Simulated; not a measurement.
**MoPt2: energies, forces and stress near the listed structure**

Aim: see how energy, forces, stress and gap of MoPt2 answer to random distortions, further strains and shifts. Nothing is relaxed unless a step says so.

Program: an electronic-structure code. Level of theory: DFT PBE, scalar-relativistic, plane waves, PAW. These are calculated values, not measurements.

## 1. The system as given

The structure is orthorhombic, space group Immm (No. 71). The conventional cell has a = 2.748 Å, b = 3.915 Å, c = 8.238 Å, α = 90.00°, β = 90.00°, γ = 90.00°. Mo (site symmetry mmm) is surrounded by 10 Pt at 2.68 to 2.91 Å and 2 Mo at 2.75 Å. 

Structure file:

```cif
data_structure
_symmetry_space_group_name_H-M 'P 1'
_symmetry_Int_Tables_number 1
_cell_length_a 4.7630
_cell_length_b 4.7630
_cell_length_c 4.7630
_cell_angle_alpha 146.467
_cell_angle_beta 131.467
_cell_angle_gamma 60.281
_cell_volume 44.31
loop_
_atom_site_label
_atom_site_type_symbol
_atom_site_fract_x
_atom_site_fract_y
_atom_site_fract_z
_atom_site_occupancy
Mo1 Mo 0.00000 0.00000 0.00000 1
Pt1 Pt 0.35300 0.35300 0.00000 1
Pt2 Pt 0.64700 0.64700 0.00000 1
```

The structure comes from the Crystallography Open Database.

## 2. Random moves and strain, cell strained

The change: strain xx, yy, zz, yz, xz, xy = -2.4, -3.5, +0.1, +1.7, -0.6, -1.3 %; atoms moved by 0.10 Å root mean square, at most 0.12 Å.

The input, input.yaml:

```yaml
crystal:
  lattice:
    - [-1.39287105, 1.97792976, 4.16331933]
    - [1.34303115, -1.83541236, 4.07896443]
    - [1.34025345, 1.79847924, -4.09558983]
  atoms:
    - { symbol: Mo, position: [-0.0157233445, -0.0105817354, -0.0143628609] }
    - { symbol: Pt, position: [0.3569883923, 0.3834285842, 0.0433341894] }
    - { symbol: Pt, position: [0.6587323979, 0.6271531512, -0.0289738828] }
basis:
  ecutwfc: 420
kpoints:
  mp_grid: { grid: [10, 14, 16] }
hamiltonian:
  xc: pbe
scf:
  occupations: { method: gaussian, width: 0.1 }
output:
  forces: true
  stress: true
  eigenvalues: true
```

Command:

```console
dft run input.yaml --threads 1 --pin off --max-ram 1331MiB --backend cpu --events-out ev --progress --plain --runs-dir out
```

The log of the run (excerpt; [...] marks lines left out):

```text
Warning: RAYON_NUM_THREADS=1 ignored (pool sized by the plan → 1); use --threads N
[...]
Pseudopotentials: kind: paw
Pseudopotential: Mo, paw, valence charge 14, recommended cutoff 420 eV (normal), Mo.paw
Pseudopotential: Pt, paw, valence charge 18, recommended cutoff 420 eV (normal), Pt.paw
Functional definition: PBE
[...]
Crystal: 3 atoms, lattice volume = 41.738 Å³
Basis set: ecut = 420 eV, 819 PW (Γ), FFT grids on a1+a3, a2+a3, a3, exchange–correlation on 54×36×64 points (8 copies of the dense FFT grid, shifted against one another)
Bands: 30, of which v1, the nominal top of the filled ones, is band 25 counted from 1 (24 counted from 0)
Symmetry: 1 space group operations
Space group: P1 (ITA 1), of the structure as read, at distance tolerance 3.5e-5 Å
k-points: 1124 of 2240 (time reversal used)
[...]
SCF iter   1: F=—  HF=-30002.305582 eV  |F-HF|=—  |Δ(HF+E_count)|=         —  Δρ=6.15e-3  dr2=5.08e-3  ethr=1.77e-3  ⟨swp⟩=5.5  Hψ=126670  notcnv=0
[...]
SCF iter   6: F=-30002.307793 eV  HF=-30002.307793 eV  |F-HF|=1.19e-9  |Δ(HF+E_count)|=  7.89e-10  Δρ=3.37e-6  dr2=3.86e-9  ethr=1.73e-10  ⟨swp⟩=3.9  Hψ=129633  notcnv=0
[...]
SCF converged after 6 iterations
Free energy (F): -30002.307793 eV
[...]
E sigma→0 (E₀):  -30002.303870 eV
Entropy (-TS):   -0.007846 eV (-2.615 meV/atom)
Fermi energy:    25.690127 eV
[...]
--- Forces (eV/Å), atoms counted from 1 ---
  atom   1  Mo     0.46929391     1.05897953     0.82858285
  atom   2  Pt    -1.21134265    -0.93494596    -2.80345707
  atom   3  Pt     0.74204744    -0.12403528     1.97488035
[...]
--- Stress (GPa, compression-positive) ---
       40.350225       7.757864       3.068923
        7.757864      46.369531      -7.457227
        3.068922      -7.457227      38.875613
  P = ⅓ Tr σ = 41.8651 GPa (418.651 kbar)
--- Band table (eV; the first three rows and the last of 1124) ---
[...]
```

Wall time 53 s (1 thread of an x86-64 CPU, shared host); peak memory 1.3 GiB.

## 3. A distortion of lower symmetry

What differs from the listed cell: strain xx, yy, zz, yz, xz, xy = +2.4, +2.8, +0.3, +0.0, -2.0, +0.0 %; atoms moved by 0.10 Å root mean square, at most 0.13 Å.

The input, input.yaml:

```yaml
crystal:
  lattice:
    - [-1.48980942, 2.011938075, 4.1576013]
    - [1.32504942, -2.011938075, 4.1026413]
    - [1.48980942, 2.011938075, -4.1576013]
  atoms:
    - { symbol: Mo, position: [0.0143849878, 0.0289900473, 0.0146050595] }
    - { symbol: Pt, position: [0.3406783893, 0.3194036847, -0.0212747046] }
    - { symbol: Pt, position: [0.6449366229, 0.651606268, 0.0066696451] }
basis:
  ecutwfc: 420
kpoints:
  mp_grid: { grid: [16, 16, 16] }
hamiltonian:
  xc: pbe
scf:
  occupations: { method: gaussian, width: 0.1 }
output:
  forces: true
  stress: true
  eigenvalues: true
  write_density: true
  write_potential: true
  elf: true
  volumetric_format: npy
```

Command:

```console
dft run input.yaml --threads 1 --pin off --max-ram 1331MiB --backend cpu --events-out ev --progress --plain --runs-dir out
```

The log of the run:

```text
Warning: RAYON_NUM_THREADS=1 ignored (pool sized by the plan → 1); use --threads N
Engine: dft, x86_64-unknown-linux-gnu
[... 4 set-up lines as earlier in the session ...]
  parameter kappa = 0.804
  parameter beta = 0.06672455060314922
  exchange = pbe_x(kappa = kappa, mu = beta*pi^2/3)
  correlation = pbe_c(beta = beta)
Crystal: 3 atoms, lattice volume = 46.762 Å³
Basis set: ecut = 420 eV, 923 PW (Γ), exchange–correlation on 72×64×72 points (8 copies of the dense FFT grid, shifted against one another)
Bands: 30, of which v1, the nominal top of the filled ones, is band 25 counted from 1 (24 counted from 0)
Symmetry: 2 space group operations
Space group: Cm (ITA 8), of the structure as read, at distance tolerance 3.6e-5 Å
k-points: 1098 of 4096 (time reversal used)
Non-local potential: Mo, projectors of the file, l = 0: 3, l = 1: 2, l = 2: 2, l = 3: 1
Non-local potential: Pt, projectors of the file, l = 0: 3, l = 1: 2, l = 2: 2, l = 3: 1
PAW form: soft (Blöchl's): semilocal exchange-correlation on the pseudo side does not see the compensation charge
PAW one-centre angular grid: Mo, 590 points (default); XC on 64 Gauss nodes
PAW one-centre angular grid: Pt, 590 points (default); XC on 64 Gauss nodes
Initial density: superposition of atomic densities (neutral atoms: chi_scale 0, normalization atom), corrected by the library's trained network
Initial wavefunctions: pseudopotential atomic-orbital guess
Functional: x = pbe(κ = 0.804, μ = 0.2195149727645171), c = pbe(β = 0.06672455060314922)
SCF iter   1: F=—  HF=-30002.732348 eV  |F-HF|=—  |Δ(HF+E_count)|=         —  Δρ=5.85e-3  dr2=6.55e-3  ethr=1.77e-3  ⟨swp⟩=5.4  Hψ=120979  notcnv=0
preconditioner: auto → Kerker (q_TF=auto, 2.759 Å⁻¹)  [metal: Δε(μ)=0.001 eV  Ē_g=6.115 eV  σ=0.100 eV  W_gap=0.00  n_scr=14 (ndim 8)  ℏωp=27.7 eV  f_vac=0.000  D(μ)=1.95/eV (n_scr^D=14)]
the mixing steps aren't corrected for partly filled atomic shells, since the memory limit or a GPU had no room for it. The iterations and, of several solutions, the one reached can differ
SCF iter   2: F=—  HF=-30002.734732 eV  |F-HF|=—  |Δ(HF+E_count)|=   2.38e-3  Δρ=3.22e-3  dr2=1.73e-3  ethr=1.31e-5  ⟨swp⟩=1.7  Hψ=47917  notcnv=0
SCF iter   3: F=—  HF=-30002.735310 eV  |F-HF|=—  |Δ(HF+E_count)|=   5.78e-4  Δρ=1.36e-3  dr2=5.50e-4  ethr=3.46e-6  ⟨swp⟩=2.4  Hψ=46616  notcnv=0
SCF iter   4: F=—  HF=-30002.735386 eV  |F-HF|=—  |Δ(HF+E_count)|=   7.64e-5  Δρ=2.32e-4  dr2=2.72e-5  ethr=1.10e-6  ⟨swp⟩=2.2  Hψ=46635  notcnv=0
SCF iter   5: F=—  HF=-30002.735388 eV  |F-HF|=—  |Δ(HF+E_count)|=   1.15e-6  Δρ=1.33e-4  dr2=1.14e-5  ethr=5.45e-8  ⟨swp⟩=2.0  Hψ=44490  notcnv=0
SCF iter   6: F=—  HF=-30002.735386 eV  |F-HF|=—  |Δ(HF+E_count)|=   1.30e-6  Δρ=3.33e-5  dr2=4.73e-7  ethr=2.27e-8  ⟨swp⟩=2.3  Hψ=46174  notcnv=0
SCF iter   7: F=-30002.735386 eV  HF=-30002.735386 eV  |F-HF|=1.10e-8  |Δ(HF+E_count)|=   9.78e-9  Δρ=7.31e-6  dr2=2.82e-8  ethr=2.00e-10  ⟨swp⟩=9.1  Hψ=195530  notcnv=0
SCF 1 converged in 7 iterations: F = -30002.735386 eV  dr2 = 2.82e-8
SCF converged after 7 iterations
Free energy (F): -30002.735386 eV
Harris-Foulkes:  -30002.735386 eV  (|F-HF|=1.10e-8)
Internal energy: -30002.725609 eV  (E = F + TS)
E sigma→0 (E₀):  -30002.730498 eV
Entropy (-TS):   -0.009777 eV (-3.259 meV/atom)
Fermi energy:    22.242115 eV
--- Per-component energies (eV) ---
  E_band       = -352.218229
  E_kinetic    = 1716.745091
  E_local      = -3932.208437  (includes V_loc(G=0)·N_el)
  E_nonlocal   = 539.716290
  E_hartree    = 1440.408451
  E_xc         = -708.323708
  E_vxc        = -836.391754  (∫ρ·V_xc dr)
  E_paw        = -22108.758115  (= ΣΔE_a)
  E_vpaw       = -720.897664  (= ΣTr[D̂ρ^β])
  E_aug_tail   = 0.000450  (compensation charges beyond the density's cutoff)
  E_ewald      = -6950.305631
  E_smearing   = -0.009777  (= −TS)
  E_closure    = 0.000000  (closes the sum)
  Σ components = -30002.735386   (vs F -30002.735386, Δ=0.00e0)
--- Forces (eV/Å), atoms counted from 1 ---
  atom   1  Mo    -0.39308930     0.00000000    -1.45088225
  atom   2  Pt     0.16468677     0.00000000    -2.17270723
  atom   3  Pt     0.22840958     0.00000000     3.62360248
  max |Σ_I F_I| component: 1.30e-5 eV/Å
--- Stress (GPa, compression-positive) ---
       -5.368115       0.000000       2.874413
        0.000000      -2.156121       0.000000
        2.874412       0.000000      18.496451
  P = ⅓ Tr σ = 3.6574 GPa (36.574 kbar)
--- Band table (eV; the first three rows and the last of 1098) ---
  k-point 0: bands = ["-76.6609", "-76.4443", "-39.2013", "-31.0544", "-30.9463", "-30.7239", "-30.6286", "-30.6202", "-30.4836", "-13.2908", "-13.2876", "-12.8373", "12.8080", "16.3647", "16.9575", "17.5499", "17.8161", "18.1228", "18.3614", "18.7135", "19.2857", "19.6070", "20.4711", "20.5152", "20.8935", "21.4687", "23.1998", "24.3992", "26.7729", "29.0243"]
  k-point 1: bands = ["-76.6605", "-76.4440", "-39.1985", "-31.0532", "-30.9448", "-30.7322", "-30.6315", "-30.6168", "-30.4914", "-13.2884", "-13.2850", "-12.8658", "12.9592", "16.4594", "17.0319", "17.4977", "17.7665", "18.0039", "18.3073", "18.6979", "19.1786", "19.8125", "20.1103", "20.5072", "21.3139", "21.5265", "23.1591", "24.3723", "27.0019", "29.0066"]
  k-point 2: bands = ["-76.6595", "-76.4431", "-39.1903", "-31.0496", "-30.9409", "-30.7556", "-30.6363", "-30.6111", "-30.5134", "-13.2825", "-13.2765", "-12.9460", "13.3895", "16.7107", "17.2073", "17.2976", "17.5282", "17.9079", "18.2145", "18.6529", "19.1208", "19.7321", "20.1663", "20.5311", "21.6146", "21.7814", "23.1240", "24.1995", "27.6262", "28.8211"]
  k-point 1097: bands = ["-76.6599", "-76.4453", "-39.2027", "-30.9921", "-30.9591", "-30.7327", "-30.6853", "-30.6071", "-30.4786", "-13.3000", "-13.2851", "-12.8366", "14.9720", "15.2417", "15.7379", "16.1066", "16.9194", "18.3722", "19.0757", "19.1228", "19.2553", "20.0623", "20.6213", "20.9387", "21.5010", "23.4580", "23.5117", "23.8388", "24.1589", "24.6602"]
```

Run time: 89 s. Hardware: 1 thread of an x86-64 CPU, shared host; peak memory 1.3 GiB.

Axes a, b and c in the maps are those of this run's conventional cell (a, b, c = 8.623, 4.024, 2.815 Å).

Density in the ac plane at y = 0.000 (fractional), which holds Mo and Pt.

Values in e/Å³, 6 rows by 12 columns:
```
 5.49  1.34  0.20  0.23  0.38  0.34  0.26  1.78  6.33  1.19  0.23  1.41
 1.18  0.33  0.16  0.29  1.59  1.31  0.47  5.89 10.97  1.35  0.20  0.46
 0.34  0.27  0.21  0.94  8.40  4.18  0.62  5.89  7.33  0.56  0.15  0.21
 0.86  0.80  0.34  2.52 11.44  3.86  0.45  1.65  1.26  0.22  0.13  0.22
 4.82  3.20  0.44  2.01  6.15  1.10  0.24  0.37  0.36  0.19  0.14  0.47
 6.43  3.85  0.33  0.56  0.78  0.29  0.17  0.37  0.86  0.43  0.19  1.43
```
Columns run along a and rows up along c, over one cell in 12 and 6 even steps from the bottom left corner. Atoms in the plane (fractional): Mo at (0.01, 1.00), Pt at (0.34, 0.36), Pt at (0.64, 0.64).

ELF in the same plane.

Values, 6 rows by 12 columns:
```
0.71 0.42 0.20 0.22 0.29 0.26 0.23 0.43 0.64 0.39 0.26 0.49
0.47 0.22 0.21 0.22 0.39 0.39 0.28 0.63 0.67 0.40 0.24 0.20
0.35 0.25 0.24 0.37 0.68 0.56 0.30 0.63 0.67 0.30 0.20 0.23
0.40 0.30 0.31 0.47 0.67 0.55 0.28 0.42 0.37 0.21 0.17 0.24
0.73 0.68 0.34 0.46 0.63 0.37 0.22 0.26 0.29 0.20 0.19 0.21
0.32 0.71 0.27 0.30 0.30 0.25 0.17 0.26 0.31 0.27 0.23 0.48
```
Columns run along a and rows up along c, over one cell in 12 and 6 even steps from the bottom left corner. Atoms in the plane (fractional): Mo at (0.01, 1.00), Pt at (0.34, 0.36), Pt at (0.64, 0.64).

Both are smooth fields of the valence electrons: close to the nuclei they are not physical.

## 4. Strain and moves within a subgroup

What differs from the listed cell: strain xx, yy, zz, yz, xz, xy = +1.0, -2.5, -1.4, +0.0, +0.0, +0.0 %; atoms moved by 0.25 Å root mean square, at most 0.27 Å.

The input, input.yaml:

```yaml
crystal:
  lattice:
    - [-1.38793236, 1.907720775, 4.06013949]
    - [1.38793236, -1.907720775, 4.06013949]
    - [1.38793236, 1.907720775, -4.06013949]
  atoms:
    - { symbol: Mo, position: [0.0, -0.0755624205, -0.0755624205] }
    - { symbol: Pt, position: [0.3229180073, 0.3606992176, 0.0377812102] }
    - { symbol: Pt, position: [0.6770819927, 0.7148632029, 0.0377812102] }
basis:
  ecutwfc: 420
kpoints:
  mp_grid: { grid: [18, 18, 18] }
hamiltonian:
  xc: pbe
scf:
  occupations: { method: gaussian, width: 0.1 }
output:
  forces: true
  stress: true
  eigenvalues: true
```

Command:

```console
dft run input.yaml --threads 1 --pin off --max-ram 1331MiB --backend cpu --events-out ev --progress --plain --runs-dir out
```

The log of the run (excerpt; [...] marks lines left out):

```text
Warning: RAYON_NUM_THREADS=1 ignored (pool sized by the plan → 1); use --threads N
[...]
[... 4 set-up lines as earlier in the session ...]
[...]
Crystal: 3 atoms, lattice volume = 43.002 Å³
Basis set: ecut = 420 eV, 843 PW (Γ), FFT grids on a1+a3, a2+a3, a3, exchange–correlation on 54×40×64 points (8 copies of the dense FFT grid, shifted against one another)
Bands: 30, of which v1, the nominal top of the filled ones, is band 25 counted from 1 (24 counted from 0)
Symmetry: 4 space group operations
Space group: Imm2 (ITA 44), of the structure as read, at distance tolerance 3.5e-5 Å
k-points: 865 of 5832 (time reversal used)
[...]
SCF iter   1: F=—  HF=-30002.296339 eV  |F-HF|=—  |Δ(HF+E_count)|=         —  Δρ=7.08e-3  dr2=1.57e-2  ethr=1.77e-3  ⟨swp⟩=5.4  Hψ=96084  notcnv=0
[...]
SCF iter   6: F=-30002.298171 eV  HF=-30002.298171 eV  |F-HF|=8.56e-9  |Δ(HF+E_count)|=   2.41e-8  Δρ=5.64e-6  dr2=1.74e-8  ethr=2.00e-10  ⟨swp⟩=5.7  Hψ=91895  notcnv=0
[...]
SCF converged after 6 iterations
Free energy (F): -30002.298171 eV
[...]
E sigma→0 (E₀):  -30002.293262 eV
Entropy (-TS):   -0.009817 eV (-3.272 meV/atom)
Fermi energy:    24.818299 eV
[...]
--- Forces (eV/Å), atoms counted from 1 ---
  atom   1  Mo     2.00155754     0.00000000    -0.00000000
  atom   2  Pt    -1.00077997     0.00000000     2.34949117
  atom   3  Pt    -1.00077997     0.00000000    -2.34949117
[...]
--- Stress (GPa, compression-positive) ---
       23.487355      -0.000000      -0.000000
       -0.000000      39.843085      -0.000000
       -0.000000      -0.000000      29.151208
  P = ⅓ Tr σ = 30.8272 GPa (308.272 kbar)
--- Band table (eV; the first three rows and the last of 865) ---
[...]
```

Run time: 36 s. Hardware: 1 thread of an x86-64 CPU, shared host; peak memory 1.2 GiB.

Sizes of the forces (eV/Å): Mo1 2.00, Pt2 2.55, Pt3 2.55.

## 5. Results

```
step                                    case  energy (meV/atom)  pressure (GPa)  largest force (eV/Å)  gap on the mesh (eV)
   2  random moves and strain, cell strained               +0.0            41.9                  3.19                  0.00
   3          a distortion of lower symmetry            -142.2*             3.7                  3.63                  0.00
   4      strain and moves within a subgroup              +3.5*            30.8                  2.55                  0.00
```

Energies are counted from step 2, with the smearing taken to zero; a star marks another k mesh, which can shift energies by itself, so starred rows don't rank against the others. A gap of 0.00 means none on the mesh at this level.

Among the distorted cells of the listed formula and level the largest force, 3.63 eV/Å, acts on Pt3 in step 3. The distorted cells of the listed formula and level show no gap on the mesh. The runs treat Pt without spin-orbit coupling.
